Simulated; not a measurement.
# LiAsF6: a trial structure relaxed, part 4 of 4

Where does LiAsF6 go from the start given, structure listed in a database for this formula (R-3, No. 148)?

DFT PBE, scalar-relativistic, plane waves, PAW. The steps go on from the part before.

## (5) Changing settings: chi_scale 0.1

File input.yaml:

```yaml
crystal:
  lattice:
    - [2.610770484, 1.5073290417, 4.4345011212]
    - [-2.610770484, 1.5073290417, 4.4345011212]
    - [0.0, -3.0146580835, 4.4345011212]
  atoms:
    - { symbol: Li, position: [0.5, 0.5, 0.5] }
    - { symbol: As, position: [0.0, 0.0, 0.0] }
    - { symbol: F, position: [0.7736265033, 0.3140521817, 0.1418777966] }
    - { symbol: F, position: [0.3140521817, 0.1418777966, 0.7736265033] }
    - { symbol: F, position: [0.1418777966, 0.7736265033, 0.3140521817] }
    - { symbol: F, position: [0.6859478183, 0.8581222034, 0.2263734967] }
    - { symbol: F, position: [0.8581222034, 0.2263734967, 0.6859478183] }
    - { symbol: F, position: [0.2263734967, 0.6859478183, 0.8581222034] }
basis:
  ecutwfc: 420
kpoints:
  mp_grid: { grid: [6, 6, 6] }
hamiltonian:
  xc: pbe
scf:
  occupations: { method: gaussian, width: 0.02 }
  initial_density: { chi_scale: 0.1 }
output:
  forces: true
  eigenvalues: true
  stress: true
```

Started as:

```console
dft run input.yaml --threads 1 --pin off --max-ram 2560MiB --backend cpu --events-out ev --progress --plain --runs-dir out
```

Output:

```text
Warning: RAYON_NUM_THREADS=1 ignored (pool sized by the plan → 1); use --threads N
Engine: dft, aarch64-unknown-linux-gnu
Pseudopotentials: kind: paw
Pseudopotential: Li, paw, valence charge 3, recommended cutoff 420 eV (normal), Li.paw
Pseudopotential: As, paw, valence charge 15, recommended cutoff 420 eV (normal), As.paw
Pseudopotential: F, paw, valence charge 7, recommended cutoff 420 eV (normal), F.paw
Functional definition: PBE
  parameter kappa = 0.804
  parameter beta = 0.06672455060314922
  exchange = pbe_x(kappa = kappa, mu = beta*pi^2/3)
  correlation = pbe_c(beta = beta)
Crystal: 8 atoms, lattice volume = 104.706 Å³
Basis set: ecut = 420 eV, 2043 PW (Γ), exchange–correlation on 72×72×72 points (8 copies of the dense FFT grid, shifted against one another)
Bands: 38, of which v1, the nominal top of the filled ones, is band 30 counted from 1 (29 counted from 0)
Symmetry: 6 space group operations
Space group: R-3 (ITA 148), of the structure as read, at distance tolerance 4.7e-5 Å
k-points: 40 of 216
Non-local potential: Li, projectors of the file, l = 0: 3, l = 1: 2, l = 2: 1
Non-local potential: As, projectors of the file, l = 0: 2, l = 1: 2, l = 2: 3, l = 3: 1
Non-local potential: F, projectors of the file, l = 0: 2, l = 1: 2, l = 2: 1
PAW form: soft (Blöchl's): semilocal exchange-correlation on the pseudo side does not see the compensation charge
PAW one-centre angular grid: Li, 110 points (default); XC on 64 Gauss nodes
PAW one-centre angular grid: As, 590 points (default); XC on 64 Gauss nodes
PAW one-centre angular grid: F, 110 points (default); XC on 64 Gauss nodes
Initial density: superposition of atomic densities (chi_scale 0.1, normalization cell, long waves kept (reshape's long-wave potential 0.11 eV rms))
Initial wavefunctions: pseudopotential atomic-orbital guess
Functional: x = pbe(κ = 0.804, μ = 0.2195149727645171), c = pbe(β = 0.06672455060314922)
SCF iter   1: F=—  HF=-9914.802793 eV  |F-HF|=—  |Δ(HF+E_count)|=         —  Δρ=8.11e-2  dr2=3.07e0  ethr=3.10e-3  ⟨swp⟩=6.0  Hψ=6295  notcnv=0
preconditioner: auto → Resta (q_TF=auto, 2.486 Å⁻¹)  ε∞=2.9  [insulator: Δε(μ)=4.846 eV  Ē_g=18.419 eV  σ=0.020 eV  W_gap=1.00  n_scr=26 (ndim 8)  ℏωp=25.1 eV  f_vac=0.171  D(μ)=0.00/eV (n_scr^D=0)  ε∞_Penn≈2.9]
SCF iter   2: F=—  HF=-9913.735073 eV  |F-HF|=—  |Δ(HF+E_count)|=    1.07e0  Δρ=4.08e-2  dr2=8.12e-1  ethr=3.10e-3  ⟨swp⟩=2.2  Hψ=3194  notcnv=0  defer=138
SCF iter   3: F=—  HF=-9913.366194 eV  |F-HF|=—  |Δ(HF+E_count)|=   3.69e-1  Δρ=1.10e-2  dr2=8.26e-2  ethr=1.35e-3  ⟨swp⟩=2.0  Hψ=2724  notcnv=0  defer=58
automatic band count: iteration 3 solves 36 bands in place of 38: the levels show a gap, and the empty bands left out lie too high to hold charge; the band table lists the bands solved (type scf.n_extra_bands for more)
SCF iter   4: F=—  HF=-9913.328219 eV  |F-HF|=—  |Δ(HF+E_count)|=   3.80e-2  Δρ=2.32e-3  dr2=5.78e-3  ethr=1.38e-4  ⟨swp⟩=3.0  Hψ=2905  notcnv=0  defer=58
SCF iter   5: F=—  HF=-9913.330229 eV  |F-HF|=—  |Δ(HF+E_count)|=   2.01e-3  Δρ=1.28e-3  dr2=1.04e-3  ethr=9.63e-6  ⟨swp⟩=2.7  Hψ=2621  notcnv=0  defer=58
SCF iter   6: F=—  HF=-9913.330164 eV  |F-HF|=—  |Δ(HF+E_count)|=   6.52e-5  Δρ=2.27e-4  dr2=7.28e-5  ethr=1.73e-6  ⟨swp⟩=2.0  Hψ=2722  notcnv=0  defer=58
SCF iter   7: F=—  HF=-9913.330243 eV  |F-HF|=—  |Δ(HF+E_count)|=   7.95e-5  Δρ=3.62e-5  dr2=1.50e-6  ethr=1.21e-7  ⟨swp⟩=2.0  Hψ=2758  notcnv=0  defer=58
SCF iter   8: F=-9913.330245 eV  HF=-9913.330244 eV  |F-HF|=9.01e-8  |Δ(HF+E_count)|=   1.40e-6  Δρ=6.33e-6  dr2=3.88e-8  ethr=1.67e-10  ⟨swp⟩=9.1  Hψ=6675  notcnv=0
SCF 1 converged in 8 iterations: F = -9913.330245 eV  dr2 = 3.88e-8
SCF converged after 8 iterations
Free energy (F): -9913.330245 eV
Harris-Foulkes:  -9913.330244 eV  (|F-HF|=9.01e-8)
Internal energy: -9913.330245 eV  (E = F + TS)
E sigma→0 (E₀):  -9913.330245 eV
Fermi energy:    1.926950 eV
--- Per-component energies (eV) ---
  E_band       = -796.835731
  E_kinetic    = 1361.938453
  E_local      = -7045.056457  (includes V_loc(G=0)·N_el)
  E_nonlocal   = -254.552634
  E_hartree    = 3018.072990
  E_xc         = -564.452029
  E_vxc        = -701.799437  (∫ρ·V_xc dr)
  E_paw        = -3069.496039  (= ΣΔE_a)
  E_vpaw       = -193.522875  (= ΣTr[D̂ρ^β])
  E_aug_tail   = 0.012360  (compensation charges beyond the density's cutoff)
  E_ewald      = -3359.796887
  E_smearing   = -0.000000  (= −TS)
  E_closure    = -0.000000  (closes the sum)
  Σ components = -9913.330245   (vs F -9913.330245, Δ=0.00e0)
--- Forces (eV/Å), atoms counted from 1 ---
  atom   1  Li     0.00000000     0.00000000     0.00000000
  atom   2  As    -0.00000000     0.00000000    -0.00000000
  atom   3  F      0.00011841     0.00019690     0.00053787
  atom   4  F      0.00011131    -0.00020099     0.00053787
  atom   5  F     -0.00022972     0.00000409     0.00053787
  atom   6  F     -0.00011131     0.00020099    -0.00053787
  atom   7  F      0.00022972    -0.00000409    -0.00053787
  atom   8  F     -0.00011841    -0.00019690    -0.00053787
  max |Σ_I F_I| component: 2.57e-18 eV/Å
--- Stress (GPa, compression-positive) ---
        0.011272       0.000000       0.000000
       -0.000000       0.011272       0.000000
       -0.000000       0.000000       0.000094
  P = ⅓ Tr σ = 0.0075 GPa (0.075 kbar)
--- Band table (eV; the first three rows and the last of 40) ---
  k-point 0: bands = ["-41.8863", "-35.7936", "-35.7936", "-35.6566", "-35.6566", "-35.6549", "-22.8508", "-21.3141", "-21.3101", "-21.3101", "-20.5683", "-20.5683", "-9.2633", "-5.3569", "-5.3569", "-5.2375", "-3.0657", "-2.9855", "-2.9855", "-2.4022", "-2.4022", "-1.5897", "-1.3576", "-1.3576", "-1.2592", "-1.2445", "-1.2445", "-0.8844", "-0.6680", "-0.6680", "4.5219", "9.7806", "10.5307", "10.6668", "10.6668", "13.1805"]
  k-point 1: bands = ["-41.8863", "-35.7936", "-35.7936", "-35.6566", "-35.6566", "-35.6549", "-22.8297", "-21.3399", "-21.3082", "-21.3027", "-20.5804", "-20.5745", "-9.2175", "-5.3752", "-5.2748", "-5.1898", "-2.9971", "-2.9708", "-2.9006", "-2.5046", "-2.4841", "-1.5736", "-1.5003", "-1.3839", "-1.3562", "-1.2794", "-1.2534", "-0.8590", "-0.6950", "-0.6809", "4.6817", "9.7127", "10.6849", "10.7344", "11.0125", "13.0586"]
  k-point 2: bands = ["-41.8863", "-35.7936", "-35.7936", "-35.6566", "-35.6566", "-35.6549", "-22.7848", "-21.4012", "-21.3002", "-21.2839", "-20.6056", "-20.5871", "-9.1230", "-5.4289", "-5.1141", "-5.0351", "-3.0245", "-2.8891", "-2.7134", "-2.6506", "-2.5392", "-1.8739", "-1.6485", "-1.5996", "-1.3675", "-1.2541", "-1.2331", "-0.8388", "-0.7640", "-0.7118", "4.9793", "9.7534", "10.8350", "11.1536", "11.4676", "12.8084"]
  k-point 39: bands = ["-41.8863", "-35.7936", "-35.7936", "-35.6566", "-35.6566", "-35.6549", "-22.7663", "-21.4344", "-21.2843", "-21.2843", "-20.6034", "-20.6034", "-9.0407", "-5.3470", "-5.0109", "-5.0109", "-3.0065", "-3.0065", "-2.7934", "-2.4475", "-2.4475", "-2.0705", "-1.7270", "-1.7270", "-1.5080", "-1.2409", "-1.2409", "-0.9263", "-0.7993", "-0.7993", "5.1923", "9.6479", "11.2436", "11.5182", "11.5182", "13.0304"]
```

Wall time 11 s (1 thread of Arm Neoverse V1, shared host); peak memory 0.36 GiB.

| run | ending | energy change | pressure (GPa) | gap (eV) | force (eV/Å) | cycles | time |
| --- | --- | --- | --- | --- | --- | --- | --- |
| step 4 | converged | 0 | 0.0 | 5.19 | 0.00 | - | 2 min |
| variant | converged | 0.0 meV/atom | 0.0 | 5.19 | 0.00 | 8 | 11 s |

Same state: the changed start leaves the energy within 0.5 meV/atom.

## (6) Results

The summary covers parts 1 to 4. Changes of volume or cell count from the first structure of part 1.

Formation energies count from the elements, computed with the same settings in runs not shown here.

```
                          quantity                                                                        value
               cell (conventional)  a = 5.222 Å, b = 5.222 Å, c = 13.304 Å, α = 90.00°, β = 90.00°, γ = 120.00°
                       space group                                                                R-3 (No. 148)
                            volume                                                                13.09 Å³/atom
                   gap on the mesh                                                                      5.19 eV
formation energy from the elements                                                               -2.368 eV/atom
```

**Reading.** The space group stayed R-3, and from the first guess the volume went from 11.18 to 13.09 Å³/atom. With -2.37 eV/atom it lies under the elements, which doesn't yet make it stable against other compounds of them.
